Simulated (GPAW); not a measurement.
The system is Mn3Al.

```
Mn Al
1.0
     0.00000    2.85803    2.85803
     2.85803    0.00000    2.85803
     2.85803    2.85803    0.00000
Mn Al
3 1
Direct
  0.00000 0.00000 0.00000
  0.25000 0.25000 0.25000
  0.75000 0.75000 0.75000
  0.50000 0.50000 0.50000
```

The cell comes from a database or a generator and needn't be the stable form of this composition.

Base run:

```yaml
Program: GPAW 26.7.0
Functional: PBEsol
Potentials_or_basis: PAW data sets generated in the run's folder for this functional
Cutoff: 600 eV
Basis: pw
k_mesh: 7 × 7 × 7
Occupations: fermi-dirac, width 0.05 eV
Spin: collinear spin, ferromagnetic start
Starting_moments: "[4.0, 4.0, 4.0, 0.0] μB"
Hubbard_terms: Mn d U = 3 eV
```

Its results: pressure 44.2 GPa; net moment 10.30 μB per cell; site moments Mn +3.64, +3.31; Al -0.15 μB.

Question: The run is repeated on the same cell with these changes: hubbard terms from Mn d U = 3 eV to Mn d U = 1 eV. What comes out?

Answer: Pressure 11.0 GPa; net moment 5.84 μB per cell; site moments Mn +0.65, +2.58; Al -0.07 μB.

Caveats: the U is typed as a test and isn't derived for this compound; the pressure on the cell as given is tens of GPa (some runs).

Not every run made on this cell is shown here.

Of two timed runs behind this (PBEsol+U band structure; inputs of 4 atoms), the shorter took 3.9 min of wall time and the longer 5.1 min, on one thread of Arm Neoverse V2. The hosts were shared with other jobs.
